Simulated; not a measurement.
# NaGeH (singlet): correlated methods under varied settings at angle Na2–Ge1–H3 = 102.8°, part 2 of 2

Gaussian basis; the settings change from run to run. Earlier steps stand in the parts before.

## 8. CCSD on RHF/x2c-TZVPPall

Input file in.yaml:

```yaml
crystal:
  periodic: [false, false, false]
  atoms:
    - {symbol: Ge, position_ang: [0.000000, 0.074941, 0.680367]}
    - {symbol: Na, position_ang: [0.000000, -0.310333, -2.185886]}
    - {symbol: H, position_ang: [0.000000, 1.677482, 0.824640]}
basis:
  gaussian: {orbitals: x2c-TZVPPall}
magnetization: {spin_polarized: false}
correlation: {method: ccsd, electrons: outside_noble_gas, diis_vectors: 4}
```

Launch:

```bash
> dft run in.yaml --threads 1 --pin off --events-out ev --progress --plain --max-ram 2393MiB
```

Standard output:

```text
Functional definition: HF
  name "HF"
  cite "Fock, Z. Phys. 61, 126 (1930) doi:10.1007/BF01340294"
  parent pbe
  exchange = exact_x
  correlation = 0
688 factors; integrals over basis functions are off by at most 7.2e-4 eV
mean field evaluation 1: about -61489.1348 eV, gradient 6.9e0 eV
mean field evaluation 2: about -61489.1546 eV, gradient 6.9e0 eV
mean field evaluation 4: about -61489.3915 eV, gradient 7.8e-1 eV
mean field evaluation 8: about -61489.3955 eV, gradient 4.1e-4 eV
mean field evaluation 16: about -61489.3709 eV, gradient 7.6e-1 eV
mean field evaluation 32: about -61487.9876 eV, gradient 1.7e-6 eV
mean field evaluation 64: about -61487.9863 eV, gradient 3.1e-1 eV
mean field evaluation 96: about -61480.2852 eV, gradient 1.7e-2 eV
mean field evaluation 128: about -61487.9756 eV, gradient 1.7e0 eV
mean field evaluation 160: about -61487.1710 eV, gradient 8.2e0 eV
mean field evaluation 192: about -61486.3766 eV, gradient 2.2e1 eV
mean field -61489.39549602 eV, -2259.6936054694 hartree, gradient 2.2e-6 eV, S^2 0.000000; 6 other end points of the search recorded, 0 dependent functions left out; unrestricted orbitals would lower it
determinant -61489.39549602 eV, -2259.6936054694 hartree, with singles and doubles -61492.92974887 eV, -2259.8234868661 hartree
determinant -61487.98761681 eV, -2259.6418668628 hartree, with singles and doubles -61491.73516139 eV, -2259.7795865859 hartree
19 core orbitals not correlated: weight in the atoms' cores, before any rotation towards them, 1.000 or more for the frozen orbitals, at most 0.000 for the correlated occupied ones
reference -61489.39549602 eV, -2259.6936054694 hartree; 3, 3 occupied and 72, 72 virtual orbitals, 688 factors
second order -2.81644488 eV of doubles, -0.00000000 eV of singles
cycle   1  -3.44873344 eV  change   -1.3e-1 eV  update   2.5e-2
cycle   2  -3.45711862 eV  change   -8.4e-3 eV  update   8.7e-3
cycle   3  -3.45897739 eV  change   -1.9e-3 eV  update   2.7e-3
cycle   4  -3.45964038 eV  change   -6.6e-4 eV  update   1.4e-3
cycle   5  -3.45996558 eV  change   -3.3e-4 eV  update   7.2e-4
cycle   6  -3.46014965 eV  change   -1.8e-4 eV  update   4.3e-4
cycle   7  -3.46024930 eV  change   -1.0e-4 eV  update   2.4e-4
cycle   8  -3.46034140 eV  change   -9.2e-5 eV  update   1.2e-4
cycle   9  -3.46038103 eV  change   -4.0e-5 eV  update   5.2e-5
cycle  10  -3.46038898 eV  change   -7.9e-6 eV  update   2.4e-5
cycle  11  -3.46039744 eV  change   -8.5e-6 eV  update   1.1e-5
cycle  12  -3.46040033 eV  change   -2.9e-6 eV  update   5.8e-6
cycle  13  -3.46040223 eV  change   -1.9e-6 eV  update   3.4e-6
Total energy: -61492.85589825 eV, -2259.8207729058 hartree
Relativity: scalar
```

Wall time 6.5 s (1 thread of Arm Neoverse V1, shared host).

From the report: correlation -3.4604 eV; T1 0.014; largest double amplitude 0.10.

## 9. NEVPT2(4,5)/STO-3G

Input file in.yaml:

```yaml
crystal:
  periodic: [false, false, false]
  atoms:
    - {symbol: Ge, position_ang: [0.000000, 0.074941, 0.680367]}
    - {symbol: Na, position_ang: [0.000000, -0.310333, -2.185886]}
    - {symbol: H, position_ang: [0.000000, 1.677482, 0.824640]}
basis:
  gaussian: {orbitals: STO-3G}
correlation: {method: sc_nevpt2, electrons: outside_noble_gas, active_space: {window: {electrons: 4, orbitals: 5}}}
output: {forces: true}
```

The command is unchanged.

Standard output:

```text
Functional definition: HF
  name "HF"
  cite "Fock, Z. Phys. 61, 126 (1930) doi:10.1007/BF01340294"
  parent pbe
  exchange = exact_x
  correlation = 0
269 factors; integrals over basis functions are off by at most 1.6e-4 eV
mean field evaluation 1: about -60191.8333 eV, gradient 1.0e1 eV
mean field evaluation 2: about -60191.8375 eV, gradient 1.0e1 eV
mean field evaluation 4: about -60192.2028 eV, gradient 7.0e-1 eV
mean field evaluation 8: about -60192.2068 eV, gradient 4.4e-4 eV
mean field -60192.20681484 eV, -2212.0228007021 hartree, gradient 2.0e-6 eV, S^2 0.000000; 0 other end points of the search recorded, 0 dependent functions left out; unrestricted orbitals would lower it
reference -60192.20681484 eV, -2212.0228007021 hartree; 22, 22 occupied and 6, 6 virtual orbitals, 269 factors
state -60192.99686707 eV, -2212.0518345860 hartree
state -60192.99686707 eV, -2212.0518345860 hartree; corrected -60193.17007257 eV, -2212.0581997708 hartree
the calculation of the forces begins
Total energy: -60193.17007257 eV, -2212.0581997708 hartree
Atom 0 at     0.000000     0.074941     0.680367 Å, force     0.000000     1.040679    -2.390129 eV/Å
Atom 1 at     0.000000    -0.310333    -2.185886 Å, force     0.000000     0.502370     2.763244 eV/Å
Atom 2 at     0.000000     1.677482     0.824640 Å, force     0.000000    -1.543048    -0.373115 eV/Å
Dipole moment:     0.000000    -0.286167    -1.955944 e Å
```

Run time: 0.54 s. Hardware: 1 thread of Arm Neoverse V1, shared host.

From the report: 52 determinants; active occupations 1.97, 1.87, 0.12, 0.03, 0.01.

## 10. CISD/cc-pVDZ

Input file in.yaml:

```yaml
crystal:
  periodic: [false, false, false]
  atoms:
    - {symbol: Ge, position_ang: [0.000000, 0.074941, 0.680367]}
    - {symbol: Na, position_ang: [0.000000, -0.310333, -2.185886]}
    - {symbol: H, position_ang: [0.000000, 1.677482, 0.824640]}
basis:
  gaussian: {orbitals: cc-pVDZ}
correlation: {active_space: {ras: {orbitals: [3, 0, 28], electrons: 6, max_holes: 2, max_particles: 2}, fixed_orbitals: true}}
accuracy: high
output: {forces: true}
```

Launched as before.

Standard output:

```text
Functional definition: HF
  name "HF"
  cite "Fock, Z. Phys. 61, 126 (1930) doi:10.1007/BF01340294"
  parent pbe
  exchange = exact_x
  correlation = 0
1011 factors; integrals over basis functions are off by at most 4.4e-9 eV
mean field evaluation 1: about -60891.1854 eV, gradient 5.1e0 eV
mean field evaluation 2: about -60891.1939 eV, gradient 5.1e0 eV
mean field evaluation 4: about -60891.3791 eV, gradient 3.6e-1 eV
mean field evaluation 8: about -60891.3804 eV, gradient 7.2e-4 eV
mean field evaluation 16: about -60889.9750 eV, gradient 3.7e-1 eV
mean field evaluation 32: about -60889.9780 eV, gradient 1.1e-7 eV
mean field evaluation 64: about -60891.3786 eV, gradient 2.3e-1 eV
mean field -60891.38040306 eV, -2237.7169561525 hartree, gradient 5.4e-8 eV, S^2 0.000000; 6 other end points of the search recorded, 0 dependent functions left out
reference -60891.38040306 eV, -2237.7169561525 hartree; 22, 22 occupied and 28, 28 virtual orbitals, 1011 factors
state -60894.21025807 eV, -2237.8209514060 hartree
the calculation of the forces begins
Total energy: -60894.21025807 eV, -2237.8209514060 hartree
Atom 0 at     0.000000     0.074941     0.680367 Å, force     0.000000    -0.010383     0.390794 eV/Å
Atom 1 at     0.000000    -0.310333    -2.185886 Å, force    -0.000000     0.079065    -0.196061 eV/Å
Atom 2 at     0.000000     1.677482     0.824640 Å, force     0.000000    -0.068682    -0.194733 eV/Å
Dipole moment:    -0.000000    -0.299155    -1.125919 e Å
```

It took 4.1 s on 1 thread of Arm Neoverse V1, shared host.

From the report: 5,335 determinants.

## 11. The runs in one table

Where basis and cores are those of an earlier RCCSDTQ/cc-pVDZ run (-60894.4987 eV), and the records show the same count of frozen orbitals and kind of state, the miss against it is given; a blank cell means that this couldn't be shown. † marks a result that the program doubts.

```
                                  level         correlated  functions  energy (eV)  from RCCSDTQ (meV)    time
CCSD(T) on RHF/pcseg-2 (relativity set)            valence         76  -61372.9898                       4.5 s
     BCCD(T)/6-31G (on PBE0 orbitals) †  outside noble gas         44  -60884.5708                        11 s
                            CISDT/6-31G  outside noble gas         44  -60884.4376                       1.3 s
                   MP2 on UHF/def2-SVPD  outside noble gas         64  -60886.0522                        11 s
                    CCSDT on RHF/6-31G*  outside noble gas         56  -60886.9716                       5.5 s
      CCSD(T)/cc-pVDZ (on PBE orbitals)  outside noble gas         50  -60894.1432               355.6   4.9 s
               CCSD on RHF/x2c-TZVPPall  outside noble gas         94  -61492.8559                       6.5 s
                     NEVPT2(4,5)/STO-3G  outside noble gas         28  -60193.1701                      0.54 s
                           CISD/cc-pVDZ  outside noble gas         50  -60894.2103               288.5   4.1 s
```

## 12. What came out

The summary covers parts 1 to 2.

| quantity | value |
| --- | --- |
| runs | 9 |
| quickest | NEVPT2(4,5)/STO-3G, 0.54 s |
| slowest | BCCD(T)/6-31G (on PBE0 orbitals) †, 11 s |

**Reading.** BCCD(T)/6-31G (on PBE0 orbitals) † took 19 times as long as NEVPT2(4,5)/STO-3G; the jobs differ in more than the method. Among the correlated runs with a miss given, it spans +288 to +356 meV. Cores frozen from Kohn-Sham orbitals shift the total energy.
